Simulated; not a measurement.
**Al3Ru2: a normal mode against strain**

Aim: map the energy of Al3Ru2 (I4/mmm, No. 139; 5 atoms in the cell) over two coordinates, and find its wells, ridges and stiffness.

Program: an electronic-structure code. Level of theory: DFT PBEsol, scalar-relativistic, plane waves, PAW. These are calculated values, not measurements.

## Step 1: The starting structure

Symmetry: I4/mmm, No. 139, tetragonal system. The conventional cell has a = 3.078 Å, b = 3.078 Å, c = 14.286 Å, α = 90.00°, β = 90.00°, γ = 90.00°. Al (site symmetry 4/mmm) is surrounded by 8 Ru at 2.65 Å and 2 Al at 2.77 Å. Al (site symmetry 4mm) has 5 Ru at 2.51 to 2.86 Å and 5 Al at 2.70 to 2.77 Å as nearest neighbours. Ru (site symmetry 4mm) has 9 Al at 2.51 to 2.86 Å as nearest neighbours.

Coordinates:

```cif
data_structure
_symmetry_space_group_name_H-M 'P 1'
_symmetry_Int_Tables_number 1
_cell_length_a 7.4673
_cell_length_b 7.4673
_cell_length_c 7.4673
_cell_angle_alpha 156.214
_cell_angle_beta 156.214
_cell_angle_gamma 33.889
_cell_volume 67.67
loop_
_atom_site_label
_atom_site_type_symbol
_atom_site_fract_x
_atom_site_fract_y
_atom_site_fract_z
_atom_site_occupancy
Al1 Al 0.00000 0.00000 0.00000 1
Al2 Al 0.80618 0.80618 0.00000 1
Al3 Al 0.19382 0.19382 0.00000 1
Ru1 Ru 0.60587 0.60587 0.00000 1
Ru2 Ru 0.39413 0.39413 0.00000 1
```

The structure comes from the Materials Project (structure only).

## Step 2: Quick check of gap, pressure and forces

input.yaml

```yaml
crystal:
  lattice:
    - [-1.538900875, 1.538900875, 7.14310203]
    - [1.538900875, -1.538900875, 7.14310203]
    - [1.538900875, 1.538900875, -7.14310203]
  atoms:
    - { symbol: Al, position: [0.0, 0.0, 0.0] }
    - { symbol: Al, position: [0.80618462, 0.80618462, 0.0] }
    - { symbol: Al, position: [0.19381538, 0.19381538, 0.0] }
    - { symbol: Ru, position: [0.60586857, 0.60586857, 0.0] }
    - { symbol: Ru, position: [0.39413143, 0.39413143, 0.0] }
basis:
  ecutwfc: 420
kpoints:
  mp_grid: { grid: [8, 8, 8] }
hamiltonian:
  xc: pbesol
  pseudopotentials: { kind: paw, paw: { folder: soft_1 } }
scf:
  occupations: { method: gaussian, width: 0.1 }
output:
  forces: true
  stress: true
  eigenvalues: true
```

The run is started by

```console
$ dft run input.yaml --threads 4 --pin off --max-ram 8192MiB --backend cpu --events-out ev --progress --plain --runs-dir out
```

What it wrote (excerpt; [...] marks lines left out):

```text
[...]
SCF converged after 8 iterations
Free energy (F): -13210.108566 eV
[...]
E sigma→0 (E₀):  -13210.105751 eV
Entropy (-TS):   -0.005629 eV (-1.126 meV/atom)
Fermi energy:    14.425433 eV
[...]
--- Forces (eV/Å), atoms counted from 1 ---
  atom   1  Al    -0.00000000     0.00000000     0.00000000
  atom   2  Al     0.00000000    -0.00000000     0.08904122
  atom   3  Al    -0.00000000    -0.00000000    -0.08904122
  atom   4  Ru    -0.00000000     0.00000000     0.06216532
  atom   5  Ru     0.00000000    -0.00000000    -0.06216532
[...]
--- Stress (GPa, compression-positive) ---
       -0.770081       0.000000       0.000000
        0.000000      -0.770081       0.000000
       -0.000000       0.000000      -1.711972
  P = ⅓ Tr σ = -1.0840 GPa (-10.840 kbar)
--- Band table (eV; the first three rows and the last of 59) ---
  k-point 0: bands = ["-57.2388", "-57.2321", "-27.3285", "-27.2559", "-27.2559", "-27.2481", "-27.2481", "-27.2347", "4.2177", "7.1604", "7.3842", "10.8411", "11.1052", "11.3658", "13.0552", "13.1849", "13.1849", "13.6989", "13.6989", "14.3407", "14.4782", "17.9087", "19.1872", [...]
[...]
```

It took 3 s on 4 threads of Arm Neoverse N1, shared host; peak memory 0.39 GiB.

The probe gives pressure -1.1 GPa, largest force 0.09 eV/Å, gap on this mesh none (metal). By this gap the next run takes a mesh of 16×16×16.

## Step 3: The relaxation

input.yaml: that of step 2 with these lines changed.

```diff
@@ -14,3 +14,3 @@
 kpoints:
-  mp_grid: { grid: [8, 8, 8] }
+  mp_grid: { grid: [16, 16, 16] }
 hamiltonian:
@@ -24 +24,10 @@
   eigenvalues: true
+  write_density: true
+  write_potential: true
+  elf: true
+  volumetric_format: npy
+relax:
+  adjacent_minimum: "off"
+  f_tol: 0.005
+  max_steps: 80
+  cell: { stress_tol: 0.05 }
```

The run is started by

```console
$ dft run input.yaml --threads 4 --pin off --max-ram 8192MiB --backend cpu --events-out ev --progress --plain --runs-dir out
```

What it wrote:

```text
Warning: <dir> the record states the generating functional pbe (its physics header spells it `PBE`), which answers neither for hamiltonian.xc's functional nor for the pbesol family's — results may be inconsistent (PPs are generated against a specific XC)
Warning: <dir> the record states the generating functional pbe (its physics header spells it `PBE`), which answers neither for hamiltonian.xc's functional nor for the pbesol family's — results may be inconsistent (PPs are generated against a specific XC)
Warning: RAYON_NUM_THREADS=4 ignored (pool sized by the plan → 4); use --threads N
basis.fft_grid_basis auto: the FFT boxes are laid along the combinations [[1, -1, 0], [0, 1, 0], [1, 0, 1]] of the cell's own vectors, 4.353, 7.467 and 3.078 Å long. The dense box has 30×50×24 points. Along the cell's own vectors, as sized, it would have 50×50×50, 3.47 times as many. Of the 16 symmetry operations that the crystal satisfies within crystal.symmetry.tolerance (time reversal apart; of a slab, those that keep its plane) the dense box along the cell's own vectors carries 16, and the one as laid loses 14 of those. basis.fft_grid_basis: typed keeps the cell's own vectors: state it where this run's energies or levels are differenced outside the engine with another run's, or held beside a run that keeps those vectors. Those combinations have planes normal to reciprocal vector 3, as the cell's own vectors have. Each planar average written beside output.write_density, output.write_potential has a row for each plane of the box: 24. The volumetric files lie along those combinations, not along the cell's own vectors: a cube or XSF file states them, and fields.json those of NumPy files.
Engine: dft, aarch64-unknown-linux-gnu
Pseudopotentials: kind: paw
Pseudopotential: Al, paw, valence charge 3, recommended cutoff 420 eV (normal), <dir>
Pseudopotential: Ru, paw, valence charge 16, recommended cutoff 420 eV (normal), <dir>
Functional definition: PBEsol
  exchange = pbesol_x
  correlation = pbesol_c
Crystal: 5 atoms, lattice volume = 67.666 Å³
Basis set: ecut = 420 eV, 1331 PW (Γ), FFT grids on a1−a2, a2, a1+a3, exchange–correlation on 60×100×48 points (8 copies of the dense FFT grid, shifted against one another)
Bands: 26, of which v1, the nominal top of the filled ones, is band 21 counted from 1 (20 counted from 0)
Symmetry: 16 space group operations
Space group: I4/mmm (ITA 139), of the structure as read, at distance tolerance 4.1e-5 Å
k-points: 349 of 4096
Non-local potential: Al, projectors of the file, l = 0: 2, l = 1: 2, l = 2: 1
Non-local potential: Ru, projectors of the file, l = 0: 3, l = 1: 2, l = 2: 2, l = 3: 1
PAW form: soft (Blöchl's): semilocal exchange-correlation on the pseudo side does not see the compensation charge
PAW frozen core: Al, regenerated for the run's functional, and the local potential with it (the file was generated under x = pbe(κ = 0.804, μ = 0.2195149727645171), c = pbe(β = 0.06672455060314922))
PAW frozen core: Ru, regenerated for the run's functional, and the local potential with it (the file was generated under x = pbe(κ = 0.804, μ = 0.2195149727645171), c = pbe(β = 0.06672455060314922))
PAW one-centre angular grid: Al, 110 points (default); XC on 64 Gauss nodes
PAW one-centre angular grid: Ru, 590 points (default); XC on 64 Gauss nodes
Initial density: superposition of atomic densities (chi_scale 0.1, normalization cell, long waves kept (reshape's long-wave potential 0.09 eV rms))
Initial wavefunctions: pseudopotential atomic-orbital guess
Functional: x = pbesol(κ = 0.804, μ = 0.12345679012345678), c = pbesol(β = 0.046)
SCF iter   1: F=—  HF=-13212.873951 eV  |F-HF|=—  |Δ(HF+E_count)|=         —  Δρ=1.22e-1  dr2=1.53e1  ethr=3.10e-3  ⟨swp⟩=6.4  Hψ=41580  notcnv=0
preconditioner: auto → Kerker (q_TF=auto, 2.510 Å⁻¹)  [metal: Δε(μ)=0.003 eV  Ē_g=6.692 eV  σ=0.100 eV  W_gap=0.02  n_scr=20 (ndim 8)  ℏωp=22.6 eV  f_vac=0.000  D(μ)=3.87/eV (n_scr^D=42)]
SCF iter   2: F=—  HF=-13210.689884 eV  |F-HF|=—  |Δ(HF+E_count)|=    2.18e0  Δρ=5.52e-2  dr2=3.21e0  ethr=3.10e-3  ⟨swp⟩=2.6  Hψ=19625  notcnv=0  defer=369
SCF iter   3: F=—  HF=-13210.121508 eV  |F-HF|=—  |Δ(HF+E_count)|=   5.68e-1  Δρ=8.14e-3  dr2=5.98e-2  ethr=3.10e-3  ⟨swp⟩=2.2  Hψ=14182  notcnv=0  defer=369
SCF iter   4: F=—  HF=-13210.109001 eV  |F-HF|=—  |Δ(HF+E_count)|=   1.25e-2  Δρ=1.46e-3  dr2=2.88e-3  ethr=1.46e-4  ⟨swp⟩=1.1  Hψ=12079  notcnv=0  defer=372
SCF iter   5: F=—  HF=-13210.108178 eV  |F-HF|=—  |Δ(HF+E_count)|=   8.23e-4  Δρ=3.85e-4  dr2=1.39e-4  ethr=7.03e-6  ⟨swp⟩=2.1  Hψ=12673  notcnv=0  defer=372
SCF iter   6: F=—  HF=-13210.108127 eV  |F-HF|=—  |Δ(HF+E_count)|=   5.14e-5  Δρ=8.60e-5  dr2=7.33e-6  ethr=3.39e-7  ⟨swp⟩=2.0  Hψ=12734  notcnv=0  defer=372
SCF iter   7: F=—  HF=-13210.108106 eV  |F-HF|=—  |Δ(HF+E_count)|=   2.05e-5  Δρ=2.42e-5  dr2=4.46e-7  ethr=1.79e-8  ⟨swp⟩=2.3  Hψ=13764  notcnv=0  defer=372
SCF iter   8: F=-13210.108106 eV  HF=-13210.108106 eV  |F-HF|=1.45e-8  |Δ(HF+E_count)|=   1.53e-7  Δρ=3.96e-6  dr2=1.71e-8  ethr=2.44e-10  ⟨swp⟩=12.7  Hψ=61520  notcnv=0
SCF 1 converged in 8 iterations: F = -13210.108106 eV  dr2 = 1.71e-8
relax step   1: F+E_penalty+E_count = -13210.10810591 eV  Δ(F+E_penalty+E_count) = +0.000e0 eV  max|allowed force component| = 3.222e-2 eV/Å  Δτ_max = 0.0000 Å  P = -1.057 GPa  Ω = 67.666 Å³  (8 SCF iters, dr2 threshold 1.00e-7 eV, accepted)
Crystal: 5 atoms, lattice volume = 67.199 Å³
Basis set: ecut = 420 eV, 1315 PW (Γ), FFT grids on a1−a2, a2, a1+a3, exchange–correlation on 60×100×48 points (8 copies of the dense FFT grid, shifted against one another)
Initial density: handed on by an earlier stage of this run
Initial wavefunctions: those handed on with the density
iter 1 solved again at ethr=1.66e-6 eV; its pass at ethr=3.10e-3 eV (dr2=6.80e-4 eV) is discarded
SCF iter   1: F=—  HF=-13210.109792 eV  |F-HF|=—  |Δ(HF+E_count)|=         —  Δρ=1.06e-3  dr2=7.16e-4  ethr=1.66e-6  ⟨swp⟩=2.2  Hψ=44319  notcnv=0
preconditioner: auto → Kerker (q_TF=auto, 2.513 Å⁻¹)  [metal: Δε(μ)=0.004 eV  Ē_g=6.648 eV  σ=0.100 eV  W_gap=0.02  n_scr=20 (ndim 8)  ℏωp=22.6 eV  f_vac=0.000  D(μ)=1.23/eV (n_scr^D=4)]
SCF iter   2: F=—  HF=-13210.109651 eV  |F-HF|=—  |Δ(HF+E_count)|=   1.40e-4  Δρ=5.25e-4  dr2=1.76e-4  ethr=1.66e-6  ⟨swp⟩=1.9  Hψ=12146  notcnv=0
SCF iter   3: F=—  HF=-13210.109588 eV  |F-HF|=—  |Δ(HF+E_count)|=   6.34e-5  Δρ=1.00e-4  dr2=1.87e-5  ethr=4.30e-7  ⟨swp⟩=2.1  Hψ=11595  notcnv=0
SCF iter   4: F=—  HF=-13210.109584 eV  |F-HF|=—  |Δ(HF+E_count)|=   3.89e-6  Δρ=2.47e-5  dr2=1.50e-6  ethr=4.57e-8  ⟨swp⟩=2.1  Hψ=11578  notcnv=0
iter 5 did not close the SCF: its close was put off for the readings that it lacked (scf_convergence_deferred on its scf_iter line)
SCF iter   5: F=-13210.109583 eV  HF=-13210.109584 eV  |F-HF|=1.56e-8  |Δ(HF+E_count)|=   2.87e-7  Δρ=5.82e-6  dr2=2.30e-8  ethr=3.66e-9  ⟨swp⟩=2.3  Hψ=12269  notcnv=0
SCF iter   6: F=-13210.109583 eV  HF=-13210.109583 eV  |F-HF|=6.49e-10  |Δ(HF+E_count)|=   7.93e-9  Δρ=1.27e-6  dr2=1.02e-9  ethr=5.60e-11  ⟨swp⟩=4.8  Hψ=48234  notcnv=0
SCF 2 converged in 6 iterations: F = -13210.109583 eV  dr2 = 1.02e-9
relax step   2: F+E_penalty+E_count = -13210.10958350 eV  Δ(F+E_penalty+E_count) = -1.478e-3 eV  max|allowed force component| = 3.048e-2 eV/Å  Δτ_max = 0.0051 Å  P = +0.282 GPa  Ω = 67.199 Å³  energy of the carried Pulay correction = +2.949e-4 eV  (6 SCF iters, dr2 threshold 5.00e-7 eV, accepted)
Crystal: 5 atoms, lattice volume = 67.297 Å³
iter 1 solved again at ethr=1.62e-7 eV; its pass at ethr=3.10e-3 eV (dr2=6.62e-5 eV) is discarded
SCF iter   1: F=—  HF=-13210.109768 eV  |F-HF|=—  |Δ(HF+E_count)|=         —  Δρ=3.57e-4  dr2=7.09e-5  ethr=1.62e-7  ⟨swp⟩=2.0  Hψ=43165  notcnv=0
preconditioner: auto → Kerker (q_TF=auto, 2.512 Å⁻¹)  [metal: Δε(μ)=0.004 eV  Ē_g=6.639 eV  σ=0.100 eV  W_gap=0.02  n_scr=20 (ndim 8)  ℏωp=22.6 eV  f_vac=0.000  D(μ)=1.23/eV (n_scr^D=4)]
SCF iter   2: F=—  HF=-13210.109738 eV  |F-HF|=—  |Δ(HF+E_count)|=   3.05e-5  Δρ=1.87e-4  dr2=2.50e-5  ethr=1.62e-7  ⟨swp⟩=1.0  Hψ=9074  notcnv=0
SCF iter   3: F=—  HF=-13210.109732 eV  |F-HF|=—  |Δ(HF+E_count)|=   5.75e-6  Δρ=3.75e-5  dr2=3.15e-6  ethr=6.09e-8  ⟨swp⟩=1.4  Hψ=10165  notcnv=0
iter 4 did not close the SCF: its close was put off for the readings that it lacked (scf_convergence_deferred on its scf_iter line)
SCF iter   4: F=-13210.109731 eV  HF=-13210.109731 eV  |F-HF|=2.72e-7  |Δ(HF+E_count)|=   7.52e-7  Δρ=1.35e-5  dr2=3.01e-7  ethr=7.69e-9  ⟨swp⟩=2.3  Hψ=12433  notcnv=0
iter 5 did not close the SCF: its close was put off for the readings that it lacked (scf_convergence_deferred on its scf_iter line)
SCF iter   5: F=-13210.109731 eV  HF=-13210.109731 eV  |F-HF|=2.02e-9  |Δ(HF+E_count)|=   5.67e-8  Δρ=3.28e-6  dr2=4.69e-9  ethr=7.34e-10  ⟨swp⟩=2.3  Hψ=13333  notcnv=0
SCF iter   6: F=-13210.109731 eV  HF=-13210.109731 eV  |F-HF|=2.13e-10  |Δ(HF+E_count)|=   1.76e-9  Δρ=7.03e-7  dr2=3.31e-10  ethr=1.15e-11  ⟨swp⟩=4.3  Hψ=46035  notcnv=0
SCF 3 converged in 6 iterations: F = -13210.109731 eV  dr2 = 3.31e-10
relax step   3: F+E_penalty+E_count = -13210.10973094 eV  Δ(F+E_penalty+E_count) = -1.474e-4 eV  max|allowed force component| = 4.414e-3 eV/Å  Δτ_max = 0.0021 Å  P = -0.001 GPa  Ω = 67.297 Å³  energy of the carried Pulay correction = +2.326e-4 eV  (6 SCF iters, dr2 threshold 5.00e-7 eV, accepted)
Initial wavefunctions: pseudopotential atomic-orbital guess (no wavefunctions were taken with the density)
iter 1 solved again at ethr=9.77e-8 eV; its pass at ethr=3.10e-3 eV (dr2=4.01e-5 eV) is discarded
SCF iter   1: F=—  HF=-13210.109523 eV  |F-HF|=—  |Δ(HF+E_count)|=         —  Δρ=8.06e-6  dr2=6.21e-9  ethr=9.77e-8  ⟨swp⟩=3.0  Hψ=64004  notcnv=0
eigensolver tolerance schedule: the retry pair's looser diagonalisation over-reported the residual by 6447.48 of it (diagonalisation noise at 0.26 of the residual, at the tolerance the schedule requests for it); recorded, not acted on — ethr = c·dr2/N_el stays at c = 1.0e-1
SCF iter   2: F=—  HF=-13210.109504 eV  |F-HF|=—  |Δ(HF+E_count)|=   1.93e-5  Δρ=4.15e-6  dr2=1.44e-9  ethr=1.52e-11  ⟨swp⟩=2.2  Hψ=16381  notcnv=0
SCF iter   3: F=—  HF=-13210.109504 eV  |F-HF|=—  |Δ(HF+E_count)|=   3.09e-9  Δρ=1.01e-6  dr2=1.60e-10  ethr=3.52e-12  ⟨swp⟩=2.0  Hψ=15539  notcnv=0
iter 4 did not close the SCF: its close was put off for the readings that it lacked (scf_convergence_deferred on its scf_iter line)
SCF iter   4: F=-13210.109504 eV  HF=-13210.109504 eV  |F-HF|=9.09e-12  |Δ(HF+E_count)|=  1.71e-10  Δρ=8.59e-8  dr2=1.34e-11  ethr=1.00e-12  ⟨swp⟩=1.0  Hψ=9074  notcnv=0
iter 5 did not close the SCF: its close was put off for the readings that it lacked (scf_convergence_deferred on its scf_iter line)
SCF iter   5: F=-13210.109504 eV  HF=-13210.109504 eV  |F-HF|=3.64e-12  |Δ(HF+E_count)|=  3.64e-12  Δρ=2.29e-8  dr2=5.88e-13  ethr=1.00e-12  ⟨swp⟩=1.0  Hψ=9074  notcnv=0
iter 6 did not close the SCF: its close was put off for the readings that it lacked (scf_convergence_deferred on its scf_iter line)
SCF iter   6: F=-13210.109504 eV  HF=-13210.109504 eV  |F-HF|=1.82e-12  |Δ(HF+E_count)|=  1.82e-12  Δρ=6.38e-9  dr2=2.14e-14  ethr=1.00e-12  ⟨swp⟩=1.0  Hψ=9074  notcnv=0
iter 7 did not close the SCF: its close was put off for the readings that it lacked (scf_convergence_deferred on its scf_iter line)
SCF iter   7: F=-13210.109504 eV  HF=-13210.109504 eV  |F-HF|=5.46e-12  |Δ(HF+E_count)|=  7.28e-12  Δρ=1.61e-9  dr2=1.03e-15  ethr=1.00e-12  ⟨swp⟩=1.0  Hψ=9074  notcnv=0
SCF iter   8: F=-13210.109504 eV  HF=-13210.109504 eV  |F-HF|=0.00e0  |Δ(HF+E_count)|=  5.46e-12  Δρ=2.11e-10  dr2=4.24e-17  ethr=1.00e-12  ⟨swp⟩=2.0  Hψ=21869  notcnv=0
SCF 4 converged in 8 iterations: F = -13210.109504 eV  dr2 = 4.24e-17
relax step   4: F+E_penalty+E_count = -13210.10950355 eV  Δ(F+E_penalty+E_count) = +2.274e-4 eV  max|allowed force component| = 4.384e-3 eV/Å  Δτ_max = 0.0000 Å  P = -0.003 GPa  Ω = 67.297 Å³  stress off target by 2.11e-2 GPa  SCF on the basis re-selected at this cell (its energy is not comparable with the rows above)  (8 SCF iters)
basis re-selected at this cell: Δ(F+E_penalty+E_count) = +2.274e-4 eV, ΔP = -0.002 GPa vs the last step (what re-selecting the basis moved, of the pressure what is left beyond the Pulay correction that the steps carried, after the strain that the cell walked since its last selection, with what the two solves' SCF thresholds leave and, on support functions, any second-order correction that the steps lacked; it is no measure of the basis error at this ecutwfc). This SCF's stress stands 2.11e-2 GPa from its target on what of the cell is left free (relax.cell.stress_tol is 5.00e-2 GPa) and its largest allowed force component is 4.38e-3 eV/Å (relax.f_tol is 5.00e-3 eV/Å): within both
SCF converged after 8 iterations
Free energy (F): -13210.109504 eV
Harris-Foulkes:  -13210.109504 eV  (|F-HF|=0.00e0)
Internal energy: -13210.103364 eV  (E = F + TS)
E sigma→0 (E₀):  -13210.106434 eV
Entropy (-TS):   -0.006139 eV (-1.228 meV/atom)
Fermi energy:    14.648847 eV
--- Per-component energies (eV) ---
  E_band       = -268.977575
  E_kinetic    = 1002.044660
  E_local      = -4108.513032  (includes V_loc(G=0)·N_el)
  E_nonlocal   = 864.625043
  E_hartree    = 1543.130776
  E_xc         = -455.589122
  E_vxc        = -523.798127  (∫ρ·V_xc dr)
  E_paw        = -8254.125940  (= ΣΔE_a)
  E_vpaw       = -589.598946  (= ΣTr[D̂ρ^β])
  E_aug_tail   = 0.001275  (compensation charges beyond the density's cutoff)
  E_ewald      = -3802.241035
  E_core_change = 0.564011  (= ΣΔE_core)
  E_smearing   = -0.006139  (= −TS)
  E_closure    = -0.000000  (closes the sum)
  Σ components = -13210.109504   (vs F -13210.109504, Δ=0.00e0)
--- Forces (eV/Å), atoms counted from 1 ---
  atom   1  Al     0.00000000     0.00000000    -0.00000000
  atom   2  Al    -0.00000000    -0.00000000     0.00438378
  atom   3  Al     0.00000000     0.00000000    -0.00438378
  atom   4  Ru     0.00000000     0.00000000     0.00181643
  atom   5  Ru     0.00000000     0.00000000    -0.00181643
  max |Σ_I F_I| component: 2.17e-19 eV/Å
--- Stress (GPa, compression-positive) ---
        0.005882       0.000000       0.000000
        0.000000       0.005882      -0.000000
        0.000000       0.000000      -0.021059
  P = ⅓ Tr σ = -0.0031 GPa (-0.031 kbar)
--- Band table (eV; the first three rows and the last of 349) ---
  k-point 0: bands = ["-57.1465", "-57.1394", "-27.2344", "-27.1674", "-27.1674", "-27.1591", "-27.1591", "-27.1361", "4.2878", "7.2416", "7.4452", "10.9192", "11.1579", "11.4267", "13.1503", "13.2651", "13.2651", "13.7973", "13.7973", "14.4260", "14.5671", "18.0629", "19.3057", "20.0874", "20.0874", "20.6436"]
  k-point 1: bands = ["-57.1457", "-57.1386", "-27.2329", "-27.1733", "-27.1728", "-27.1648", "-27.1645", "-27.1350", "4.4213", "7.3220", "7.5913", "10.9722", "11.2076", "11.4649", "13.1058", "13.1424", "13.3095", "13.6848", "13.7441", "14.2414", "14.4076", "18.2324", "19.2517", "19.3777", "19.7251", "20.4060"]
  k-point 2: bands = ["-57.1433", "-57.1362", "-27.2289", "-27.1898", "-27.1882", "-27.1809", "-27.1797", "-27.1318", "4.8145", "7.5565", "8.0121", "11.1229", "11.3515", "11.5549", "12.8218", "12.9897", "13.4127", "13.4253", "13.5857", "13.7423", "13.9833", "18.3792", "18.4942", "19.3225", "19.5587", "19.8635"]
  k-point 348: bands = ["-57.1465", "-57.1394", "-27.2327", "-27.1674", "-27.1674", "-27.1591", "-27.1591", "-27.1378", "4.7620", "5.5595", "9.3366", "10.5679", "11.0651", "11.5382", "12.6968", "13.0466", "13.0466", "14.1383", "14.1383", "14.4421", "14.5502", "17.0529", "18.9815", "18.9815", "20.3490", "21.7294"]
--- Relaxed structure (3 steps of the walk, 3 accepted, 1 SCFs on fresh bases) ---
  F+E_penalty+E_count = -13210.10950355 eV   max|allowed force component| = 4.384e-3 eV/Å   (the final SCF, on the basis selected at the relaxed cell)
  cell:  # Å, volume = 67.2970 Å³
    - [-1.536618937991409, 1.536618937991409, 7.1252996314678825]
    - [1.536618937991409, -1.536618937991409, 7.1252996314678825]
    - [1.536618937991409, 1.536618937991409, -7.1252996314678825]
  atoms:
    - { symbol: Al, position: [-1.2142648030864042e-20, -1.2142648030864033e-20, -2.4443302253832997e-37] }
    - { symbol: Al, position: [0.8062541834298033, 0.8062541834298033, 3.0486857709943597e-35] }
    - { symbol: Al, position: [0.19374581657019666, 0.19374581657019666, 6.661022455972071e-36] }
    - { symbol: Ru, position: [0.6056607919653009, 0.6056607919653009, 2.2106538000569208e-35] }
    - { symbol: Ru, position: [0.39433920803469924, 0.39433920803469924, 1.4796909142808134e-35] }
```

Wall time 71 s (4 threads of Arm Neoverse N1, shared host); peak memory 0.75 GiB.

Step by step:

```csv
step,energy from step 1 (eV/cell),largest force component (eV/Å),pressure (GPa),volume (Å³)
1,0.0000,0.0322,-1.06,67.67
2,-0.0015,0.0305,0.28,67.20
3,-0.0016,0.0044,0.00,67.30
4,-0.0014,0.0044,0.00,67.30
```

Step 1 is the start. Step 4 repeats the geometry before it on a plane-wave basis chosen anew for that cell, so its energy need not be comparable with the rows above.

Lengths and angles in the start's conventional setting:

|  | before | after | change |
| --- | --- | --- | --- |
| a (Å) | 3.078 | 3.073 | -0.1 % |
| b (Å) | 3.078 | 3.073 | -0.1 % |
| c (Å) | 14.286 | 14.251 | -0.2 % |
| volume (Å³/atom) | 13.53 | 13.46 | -0.5 % |
| shortest distance (Å) | 2.513 | 2.510 | -0.1 % |
| space group (0.01 Å) | I4/mmm | I4/mmm | same |

The run keeps the 16 symmetry operations of the start, so it could not have lowered the symmetry.

Axes a, b and c in the maps are those of this run's conventional cell (a, b, c = 3.073, 3.073, 14.251 Å).

Density in a lattice plane of the grid's cell (edges 3.07 and 14.25 Å, at 0.000 of the third edge), which holds Al and Ru.

Ten even steps from '0' (0.05 e/Å³) to '9' (11.96 e/Å³):
```
000000
000000
000000
000000
000000
000000
310001
940004
100000
000000
100000
940004
310001
000000
000000
000000
000000
000000
000000
000000
```
Columns run along the first of these edges and rows up along the second, over one cell in 6 and 20 even steps from the bottom left corner. Atoms in the plane (fractional): Al at (0.00, 0.00), Al at (0.00, 0.81), Al at (0.00, 0.19), Ru at (0.00, 0.61), Ru at (0.00, 0.39).

ELF in the same plane.

Ten even steps from '0' (0.05) to '9' (0.75):
```
256465
555455
146564
605550
664346
455555
653535
672427
443434
344544
443434
672427
653535
455555
664346
605550
146564
555455
256465
905550
```
Columns run along the first of these edges and rows up along the second, over one cell in 6 and 20 even steps from the bottom left corner. Atoms in the plane (fractional): Al at (0.00, 0.00), Al at (0.00, 0.81), Al at (0.00, 0.19), Ru at (0.00, 0.61), Ru at (0.00, 0.39).

Both are smooth fields of the valence electrons: close to the nuclei they are not physical.

Outside the cores ELF peaks at 0.69 on the Al–Ru line, 1.0 Å from Al; 0.59 beside Al, off the lines to its neighbours, 1.1 Å from Al; 0.50 in the shell around Al, 1.1 Å from Al.

(Continued in part 2 of 4.)
